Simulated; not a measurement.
# Zn3S2O: properties of a relaxed candidate

The task, for Zn3S2O: compute bands, density of states and charges, tighten the relaxation and test it by its phonons.

Computed with an electronic-structure code (DFT PBE, scalar-relativistic, plane waves, PAW, unless a step's input says otherwise).

1 further run of the same task is left out (set aside as unsound or not needed).

## 1. The starting structure

The structure is trigonal, space group P3m1 (No. 156). Conventional cell: a = 3.671 Å, b = 3.671 Å, c = 8.959 Å, α = 90.00°, β = 90.00°, γ = 120.00°. Zn (site symmetry 3m) has 3 O at 2.18 Å and 1 S at 2.33 Å as nearest neighbours. Around Zn (site symmetry 3m) lie 1 O at 1.98 Å and 3 S at 2.30 Å. Zn (site symmetry 3m) has 4 S at 2.30 to 2.33 Å as nearest neighbours. Around S (site symmetry 3m) lie 4 Zn at 2.30 to 2.33 Å. O (site symmetry 3m) has 4 Zn at 1.98 to 2.18 Å as nearest neighbours.

Structure file:

```
CELL_PARAMETERS angstrom
3.67071 0.00000 0.00000
-1.83535 3.17893 0.00000
0.00000 0.00000 8.95897
ATOMIC_POSITIONS crystal
Zn 0.00000 0.00000 0.02590
Zn 0.66667 0.33333 0.30472
Zn 0.33333 0.66667 0.66546
S 0.33333 0.66667 0.40522
S 0.00000 0.00000 0.76530
O 0.66667 0.33333 0.08340
```

The cell was relaxed beforehand at this level, from a generated guess; it needn't be the stable form of this composition. At a tolerance of 0.02 Å it has space group P3m1 (No. 156); it has 17.42 Å³/atom, an uncorrected energy of -0.91 eV/atom over the elements.

## 2. Bands, states and charges

Contents of input.yaml:

```yaml
crystal:
  lattice:
    - [3.6707075832, 0.0, 0.0]
    - [-1.8353537916, 3.1789260169, 0.0]
    - [0.0, 0.0, 8.9589729524]
  atoms:
    - { symbol: Zn, position: [0.0, 0.0, 0.0258984519] }
    - { symbol: Zn, position: [0.6666666667, 0.3333333333, 0.3047233891] }
    - { symbol: Zn, position: [0.3333333333, 0.6666666667, 0.6654563507] }
    - { symbol: S, position: [0.3333333333, 0.6666666667, 0.4052247532] }
    - { symbol: S, position: [0.0, 0.0, 0.7653000599] }
    - { symbol: O, position: [0.6666666667, 0.3333333333, 0.0833969954] }
basis:
  ecutwfc: 420
kpoints:
  mp_grid: { grid: [12, 12, 4] }
  band_path:
    path:
      - [[0.0, 0.0, 0.0], [0.5, 0.0, 0.0], [0.33333333, 0.33333333, 0.0], [0.0, 0.0, 0.0], [0.0, 0.0, 0.5], [0.5, 0.0, 0.5], [0.33333333, 0.33333333, 0.5], [0.0, 0.0, 0.5]]
      - [[0.5, 0.0, 0.5], [0.5, 0.0, 0.0]]
      - [[0.33333333, 0.33333333, 0.5], [0.33333333, 0.33333333, 0.0]]
    npoints: 14
hamiltonian:
  xc: pbe
scf:
  occupations: { method: gaussian, width: 0.02 }
  n_extra_bands: 15
output:
  forces: true
  stress: true
  eigenvalues: true
  populations: true
  dos: { projected: true, de: 0.02, nscf_kmesh: { grid: [18, 18, 6] } }
  bader: true
  write_density: true
  write_potential: true
  elf: true
  volumetric_format: npy
```

Command:

```sh
dft run input.yaml --threads 1 --pin off --max-ram 2560MiB --backend cpu --events-out ev --progress --plain --runs-dir out
```

The log of the run:

```text
Warning: RAYON_NUM_THREADS=1 ignored (pool sized by the plan → 1); use --threads N
scf.n_extra_bands = 15 over 27 filled bands (N_el = 54.0): the run solves 42 bands
Engine: dft, x86_64-unknown-linux-gnu
Pseudopotentials: kind: paw
Pseudopotential: Zn, paw, valence charge 12, recommended cutoff 420 eV (normal), Zn.paw
Pseudopotential: S, paw, valence charge 6, recommended cutoff 420 eV (normal), S.paw
Pseudopotential: O, paw, valence charge 6, recommended cutoff 420 eV (normal), O.paw
Functional definition: PBE
  parameter kappa = 0.804
  parameter beta = 0.06672455060314922
  exchange = pbe_x(kappa = kappa, mu = beta*pi^2/3)
  correlation = pbe_c(beta = beta)
Crystal: 6 atoms, lattice volume = 104.541 Å³
Basis set: ecut = 420 eV, 2021 PW (Γ), exchange–correlation on 50×50×120 points (8 copies of the dense FFT grid, shifted against one another)
Bands: 42, of which v1, the nominal top of the filled ones, is band 27 counted from 1 (26 counted from 0)
Symmetry: 6 space group operations
Space group: P3m1 (ITA 156), of the structure as read, at distance tolerance 4.7e-5 Å
k-points: 69 of 576 (time reversal used)
Non-local potential: Zn, projectors of the file, l = 0: 2, l = 1: 2, l = 2: 3, l = 3: 1
Non-local potential: S, projectors of the file, l = 0: 2, l = 1: 2, l = 2: 2
Non-local potential: O, projectors of the file, l = 0: 2, l = 1: 2, l = 2: 1
PAW form: soft (Blöchl's): semilocal exchange-correlation on the pseudo side does not see the compensation charge
PAW one-centre angular grid: Zn, 590 points (default); XC on 64 Gauss nodes
PAW one-centre angular grid: S, 110 points (default); XC on 64 Gauss nodes
PAW one-centre angular grid: O, 110 points (default); XC on 64 Gauss nodes
Initial density: superposition of atomic densities (neutral atoms: chi_scale 0, normalization atom), corrected by the library's trained network
Initial wavefunctions: pseudopotential atomic-orbital guess
Functional: x = pbe(κ = 0.804, μ = 0.2195149727645171), c = pbe(β = 0.06672455060314922)
SCF iter   1: F=—  HF=-12331.631706 eV  |F-HF|=—  |Δ(HF+E_count)|=         —  Δρ=1.45e-3  dr2=2.29e-3  ethr=1.77e-3  ⟨swp⟩=6.8  Hψ=13799  notcnv=0  defer=158
preconditioner: auto → Resta (q_TF=auto, 2.444 Å⁻¹)  ε∞=4.8  [insulator: Δε(μ)=0.426 eV  Ē_g=13.741 eV  σ=0.020 eV  W_gap=1.00  n_scr=36 (ndim 8)  ℏωp=26.7 eV  f_vac=0.031  D(μ)=0.00/eV (n_scr^D=0)  ε∞_Penn≈4.8]
SCF iter   2: F=—  HF=-12331.631653 eV  |F-HF|=—  |Δ(HF+E_count)|=   5.31e-5  Δρ=9.16e-4  dr2=8.90e-4  ethr=4.23e-6  ⟨swp⟩=2.0  Hψ=4770  notcnv=0  defer=508
SCF iter   3: F=—  HF=-12331.631718 eV  |F-HF|=—  |Δ(HF+E_count)|=   6.57e-5  Δρ=5.18e-4  dr2=2.99e-4  ethr=1.65e-6  ⟨swp⟩=2.0  Hψ=4015  notcnv=0  defer=508
SCF iter   4: F=—  HF=-12331.631642 eV  |F-HF|=—  |Δ(HF+E_count)|=   7.67e-5  Δρ=1.91e-4  dr2=4.95e-5  ethr=5.54e-7  ⟨swp⟩=2.0  Hψ=3945  notcnv=0  defer=508
SCF iter   5: F=—  HF=-12331.631620 eV  |F-HF|=—  |Δ(HF+E_count)|=   2.19e-5  Δρ=8.34e-5  dr2=1.06e-5  ethr=9.16e-8  ⟨swp⟩=2.0  Hψ=3792  notcnv=0  defer=508
SCF iter   6: F=—  HF=-12331.631623 eV  |F-HF|=—  |Δ(HF+E_count)|=   3.04e-6  Δρ=2.39e-5  dr2=1.01e-6  ethr=1.96e-8  ⟨swp⟩=3.0  Hψ=4408  notcnv=0  defer=508
SCF iter   7: F=—  HF=-12331.631624 eV  |F-HF|=—  |Δ(HF+E_count)|=   7.17e-7  Δρ=2.38e-5  dr2=3.72e-7  ethr=1.86e-9  ⟨swp⟩=2.0  Hψ=3942  notcnv=0  defer=508
SCF iter   8: F=-12331.631623 eV  HF=-12331.631623 eV  |F-HF|=2.20e-8  |Δ(HF+E_count)|=   1.58e-7  Δρ=4.61e-6  dr2=1.95e-8  ethr=1.85e-10  ⟨swp⟩=12.1  Hψ=21948  notcnv=0
SCF 1 converged in 8 iterations: F = -12331.631623 eV  dr2 = 1.95e-8
NSCF: frozen V_eff on 129 k-points
NSCF: frozen V_eff on 202 k-points
SCF converged after 8 iterations
Free energy (F): -12331.631623 eV
Harris-Foulkes:  -12331.631623 eV  (|F-HF|=2.20e-8)
Internal energy: -12331.631623 eV  (E = F + TS)
E sigma→0 (E₀):  -12331.631623 eV
Fermi energy:    6.411996 eV
--- Per-component energies (eV) ---
  E_band       = 21.456509
  E_kinetic    = 780.071167
  E_local      = -6313.225587  (includes V_loc(G=0)·N_el)
  E_nonlocal   = 1952.025793
  E_hartree    = 2634.481068
  E_xc         = -678.159938
  E_vxc        = -423.129831  (∫ρ·V_xc dr)
  E_paw        = -6846.380756  (= ΣΔE_a)
  E_vpaw       = -1243.249764  (= ΣTr[D̂ρ^β])
  E_aug_tail   = 0.001257  (compensation charges beyond the density's cutoff)
  E_ewald      = -3860.444627
  E_smearing   = -0.000000  (= −TS)
  E_closure    = -0.000000  (closes the sum)
  Σ components = -12331.631623   (vs F -12331.631623, Δ=0.00e0)
--- Forces (eV/Å), atoms counted from 1 ---
  atom   1  Zn     0.00000000     0.00000000    -0.00116796
  atom   2  Zn     0.00000000     0.00000000    -0.00387880
  atom   3  Zn     0.00000000     0.00000000    -0.00210635
  atom   4  S      0.00000000    -0.00000000     0.00246968
  atom   5  S      0.00000000    -0.00000000     0.00226568
  atom   6  O      0.00000000    -0.00000000     0.00245301
  max |Σ_I F_I| component: 3.53e-5 eV/Å
--- Stress (GPa, compression-positive) ---
        0.002465       0.000000      -0.000000
        0.000000       0.002465       0.000000
        0.000000       0.000000      -0.001940
  P = ⅓ Tr σ = 0.0010 GPa (0.010 kbar)
--- Band table (eV; the first three rows and the last of 69) ---
  k-point 0: bands = ["-11.2522", "-7.0632", "-6.6425", "-0.3289", "-0.2867", "-0.2867", "-0.1879", "-0.1284", "-0.1284", "0.0026", "0.0026", "0.0073", "0.1950", "0.1950", "0.4111", "0.4111", "0.5074", "0.5074", "1.9071", "2.2504", "4.4910", "4.4910", "5.6084", "5.7337", "5.7337", "6.2081", "6.2081", "6.6152", "10.0896", "10.2724", "12.8015", "13.0492", "13.2182", "13.2182", "13.6383", "13.6383", "15.3390", "15.3390", "16.0751", "17.9522", "17.9522", "18.5923"]
  k-point 1: bands = ["-11.2520", "-7.0741", "-6.6307", "-0.3728", "-0.2829", "-0.2829", "-0.1543", "-0.1321", "-0.1321", "-0.0005", "-0.0005", "0.1546", "0.1956", "0.1956", "0.4124", "0.4124", "0.5086", "0.5086", "1.2512", "3.0052", "4.4855", "4.4855", "4.9821", "5.7643", "5.7643", "6.1799", "6.1799", "7.2216", "9.8489", "10.2657", "12.1239", "13.2574", "13.2574", "13.6126", "13.6126", "13.9290", "15.3887", "15.3887", "15.7560", "17.6711", "17.6711", "18.7054"]
  k-point 2: bands = ["-11.2519", "-7.0843", "-6.6194", "-0.3972", "-0.2788", "-0.2788", "-0.1448", "-0.1362", "-0.1362", "-0.0035", "-0.0035", "0.1963", "0.1963", "0.4137", "0.4137", "0.4849", "0.5100", "0.5100", "0.7090", "3.7523", "4.2417", "4.4801", "4.4801", "5.7995", "5.7995", "6.1471", "6.1471", "7.7462", "9.4980", "10.2591", "11.8681", "13.3014", "13.3014", "13.5837", "13.5837", "14.5556", "15.3142", "15.4386", "15.4386", "17.4658", "17.4658", "18.8201"]
  k-point 68: bands = ["-11.0218", "-5.9673", "-5.9463", "-0.2391", "-0.1184", "-0.0972", "-0.0357", "0.0258", "0.0587", "0.1624", "0.1926", "0.3738", "0.3859", "0.3973", "0.4574", "0.6130", "0.7030", "0.7701", "1.3531", "1.3980", "1.5263", "3.1300", "3.1936", "3.4912", "3.9111", "4.0745", "4.2089", "10.4414", "10.9319", "11.2274", "11.9561", "12.6751", "13.1743", "13.6979", "14.1749", "14.8092", "15.5460", "15.9114", "16.3927", "17.6776", "17.6876", "17.8515"]
--- Löwdin populations: 6 sites ---
  site symbol       q [e]
     0     Zn     10.6716
     1     Zn     10.6872
     2     Zn     10.7096
     3      S      7.0854
     4      S      7.0716
     5      O      7.1948
  spilling = 0.010735 (of n_electrons = 54.000000)
--- Bader charges: 6 sites ---
  site symbol  charge [e]  shift [e]
     0     Zn      1.1162     0.0029
     1     Zn      0.9404     0.0067
     2     Zn      0.8848     0.0046
     3      S     -0.8910     0.0046
     4      S     -0.8698     0.0046
     5      O     -1.1805     0.0051
  estimated error of the sums over rays = 3.6e-4 e
```

It took 6 min on 1 thread of Intel Xeon at 2.50GHz (Skylake/Cascade Lake), shared host; peak memory 0.75 GiB.

Site by site:

```csv
atom,Löwdin electrons,Bader charge (e),Bader volume (Å³)
Zn1,10.67,+1.12,14.0
Zn2,10.69,+0.94,12.5
Zn3,10.71,+0.88,13.2
S4,7.09,-0.89,24.4
S5,7.07,-0.87,24.5
O6,7.19,-1.18,15.8
```

The Löwdin counts miss 0.58 of the 54 electrons, which the atomic orbitals do not span, so they are no charges.

bands.tsv at the labelled points (eV, zero at the valence-band top; the bands nearest the gap):

```tsv
point	band 24	band 25	band 26	band 27	band 28	band 29	band 30	band 31
Γ	-0.47	-0.47	0.00	0.00	0.41	3.88	4.06	6.59
M	-2.10	-2.04	-1.55	-1.13	3.11	4.09	4.38	4.60
K	-3.20	-2.01	-1.86	-1.56	4.21	4.59	4.71	5.02
Γ	-0.47	-0.47	0.00	0.00	0.41	3.88	4.06	6.59
A	-0.41	-0.41	-0.06	-0.06	1.54	3.29	4.05	5.66
L	-2.59	-1.79	-1.25	-0.96	3.01	3.83	4.33	4.60
H	-2.72	-2.30	-2.13	-2.00	4.23	4.72	5.02	5.75
A	-0.41	-0.41	-0.06	-0.06	1.54	3.29	4.05	5.66
L	-2.59	-1.79	-1.25	-0.96	3.01	3.83	4.33	4.60
M	-2.10	-2.04	-1.55	-1.13	3.11	4.09	4.38	4.60
H	-2.72	-2.30	-2.13	-2.00	4.23	4.72	5.02	5.75
K	-3.20	-2.01	-1.86	-1.56	4.21	4.59	4.71	5.02
```

Highest filled and lowest empty level along the path:

```
distance (1/Å)  highest filled (eV)  lowest empty (eV)
          0.00                 0.00               0.41
          0.28                -0.24               1.27
          0.56                -0.73               2.49
          0.85                -1.08               3.13
          1.07                -1.18               3.16
          1.23                -1.39               3.47
          1.40                -1.50               3.90
          1.56                -1.56               4.21
          1.88                -1.14               3.71
          2.21                -0.61               2.23
          2.54                -0.09               0.81
          2.75                 0.00               0.48
          2.85                -0.02               0.90
          2.95                -0.05               1.33
          3.05                -0.06               1.54
          3.33                -0.24               1.95
          3.62                -0.63               2.63
          3.90                -0.92               2.97
          4.12                -1.06               3.07
          4.28                -1.41               3.49
          4.45                -1.69               4.00
          4.61                -2.00               4.23
          4.94                -1.56               3.49
          5.26                -0.87               2.53
          5.59                -0.14               1.69
          5.78                -0.97               3.01
          5.88                -1.00               3.08
          5.98                -1.07               3.12
          6.08                -1.12               3.11
          6.15                -1.97               4.24
          6.25                -1.79               4.31
          6.35                -1.62               4.30
          6.45                -1.56               4.21
```

Counts of states by energy window (eV from the valence-band top), total and by projection:

```
from  to  total  Zn 4s  Zn 3d  S 3p  O 2p
  -6  -5  13.87   0.20  12.90  0.44  0.20
  -5  -4   3.53   0.71   0.76  1.33  0.57
  -4  -3   2.33   0.22   0.42  0.85  0.67
  -3  -2   5.12   0.12   0.57  2.21  1.97
  -2  -1   4.85   0.05   0.50  3.02  1.09
  -1   0   1.71   0.01   0.17  1.32  0.16
   0   1   0.03   0.01   0.00  0.01  0.00
   1   2   0.26   0.14   0.00  0.04  0.03
   2   3   0.64   0.34   0.00  0.07  0.09
   3   4   1.15   0.49   0.01  0.09  0.12
   4   5   3.41   1.18   0.01  0.41  0.15
   5   6   2.98   0.65   0.01  0.30  0.09
```

Below -6 eV lie 23 or so more states.

Density in a lattice plane of the grid's cell (edges 3.67 and 8.96 Å, at 0.000 of the third edge), which holds Zn and S.

Ten even steps from '0' (0.02 e/Å³) to '9' (28.46 e/Å³):
```
0000000000
0000000000
0000000000
0000000000
0000000000
0000000000
0000000000
0000000000
0000000000
0000000000
0000000000
0000000000
0000000000
0000000000
0000000000
0000000000
0000000000
0000000000
9200000002
9200000002
```
Columns run along the first of these edges and rows up along the second, over one cell in 10 and 20 even steps from the bottom left corner. Atoms in the plane (fractional): Zn at (0.00, 0.03), S at (0.00, 0.77).

ELF in the same plane.

Ten even steps from '0' (0.00) to '9' (0.88):
```
1111000111
5542000245
9986101689
2698313896
0498313894
6896212698
7763111367
3211111112
0001121100
0002565200
0025787520
0026888620
0024555420
0012222210
0001111100
0000111000
1111222111
1111454111
0011343110
0011121110
```
Columns run along the first of these edges and rows up along the second, over one cell in 10 and 20 even steps from the bottom left corner. Atoms in the plane (fractional): Zn at (0.00, 0.03), S at (0.00, 0.77).

Both are smooth fields of the valence electrons: close to the nuclei they are not physical.

The highest ELF values outside the cores: 0.89 on the S–Zn line, 0.8 Å from S; 0.89 in the shell around S, 0.7 Å from S; 0.84 in the shell around O, 0.6 Å from O.

## 3. Tight relaxation for the response runs, on the response runs' mesh and smearing

Contents of input.yaml:

```yaml
crystal:
  lattice:
    - [3.6707075832, 0.0, 0.0]
    - [-1.8353537916, 3.1789260169, 0.0]
    - [0.0, 0.0, 8.9589729524]
  atoms:
    - { symbol: Zn, position: [0.0, 0.0, 0.0258984519] }
    - { symbol: Zn, position: [0.6666666667, 0.3333333333, 0.3047233891] }
    - { symbol: Zn, position: [0.3333333333, 0.6666666667, 0.6654563507] }
    - { symbol: S, position: [0.3333333333, 0.6666666667, 0.4052247532] }
    - { symbol: S, position: [0.0, 0.0, 0.7653000599] }
    - { symbol: O, position: [0.6666666667, 0.3333333333, 0.0833969954] }
basis:
  ecutwfc: 420
kpoints:
  mp_grid: { grid: [12, 12, 4] }
hamiltonian:
  xc: pbe
scf:
  occupations: { method: fixed }
output:
  forces: true
  stress: true
  eigenvalues: true
relax:
  adjacent_minimum: "off"
  f_tol: 0.001
  max_steps: 60
  cell: { stress_tol: 0.01 }
```

Command:

```sh
dft run input.yaml --threads 1 --pin off --max-ram 2560MiB --backend cpu --events-out ev --progress --plain --runs-dir out
```

The log of the run (excerpt; [...] marks lines left out):

```text
Warning: RAYON_NUM_THREADS=1 ignored (pool sized by the plan → 1); use --threads N
[...]
[... 5 set-up lines as earlier in the session ...]
[...]
Crystal: 6 atoms, lattice volume = 104.541 Å³
Basis set: ecut = 420 eV, 2021 PW (Γ), exchange–correlation on 50×50×120 points (8 copies of the dense FFT grid, shifted against one another)
Bands: 33, of which v1, the nominal top of the filled ones, is band 27 counted from 1 (26 counted from 0)
[... 2 set-up lines as earlier in the session ...]
k-points: 69 of 576 (time reversal used)
[...]
  P = ⅓ Tr σ = 0.0002 GPa (0.002 kbar)
--- Band table (eV; the first three rows and the last of 69) ---
[...]
--- Relaxed structure (3 steps of the walk, 3 accepted, 1 SCFs on fresh bases) ---
  F+E_penalty+E_count = -12331.63162217 eV   max|allowed force component| = 5.229e-4 eV/Å   (the final SCF, on the basis selected at the relaxed cell)
  cell:  # Å, volume = 104.5435 Å³
    - [3.6707421053380895, 0.0, 0.0]
    - [-1.8353710526690448, 3.1789559139639594, 4.158864200895749e-33]
    - [0.0, 1.1720672859437478e-32, 8.958979377909996]
  atoms:
    - { symbol: Zn, position: [-9.35690792166189e-34, -1.871381584332378e-33, 0.025884729541725923] }
    - { symbol: Zn, position: [0.6666666666666666, 0.3333333333333333, 0.30469493671834835] }
    - { symbol: Zn, position: [0.3333333333333333, 0.6666666666666666, 0.6654380122573217] }
    - { symbol: S, position: [0.3333333333333333, 0.6666666666666666, 0.40524548696079726] }
    - { symbol: S, position: [8.010590235091834e-34, 1.6021180470183667e-33, 0.7653195372639698] }
    - { symbol: O, position: [0.6666666666666666, 0.3333333333333333, 0.08341729745783676] }
```

Run time: 3.2 min. Hardware: 1 thread of Intel Xeon at 2.50GHz (Skylake/Cascade Lake), shared host; peak memory 0.49 GiB.

Relaxation path:

```
step  E - E(step 1) (eV/cell)  largest force component (eV/Å)  pressure (GPa)  volume (Å³)
   1                   0.0000                          0.0039            0.00       104.54
   2                   0.0000                          0.0026            0.00       104.54
   3                   0.0000                          0.0005            0.00       104.54
   4                   0.0000                          0.0005            0.00       104.54
```

Step 1 is the start. Step 4 repeats the geometry before it on a plane-wave basis chosen anew for that cell, so its energy need not be comparable with the rows above.

|  | before | after | change |
| --- | --- | --- | --- |
| a (Å) | 3.671 | 3.671 | 0.0 % |
| b (Å) | 3.671 | 3.671 | 0.0 % |
| c (Å) | 8.959 | 8.959 | 0.0 % |
| volume (Å³/atom) | 17.42 | 17.42 | 0.0 % |
| shortest distance (Å) | 1.983 | 1.982 | 0.0 % |
| space group (0.01 Å) | P3m1 | P3m1 | same |

The run keeps the 6 symmetry operations of the start, so it could not have lowered the symmetry.

(Continued in part 2 of 2.)
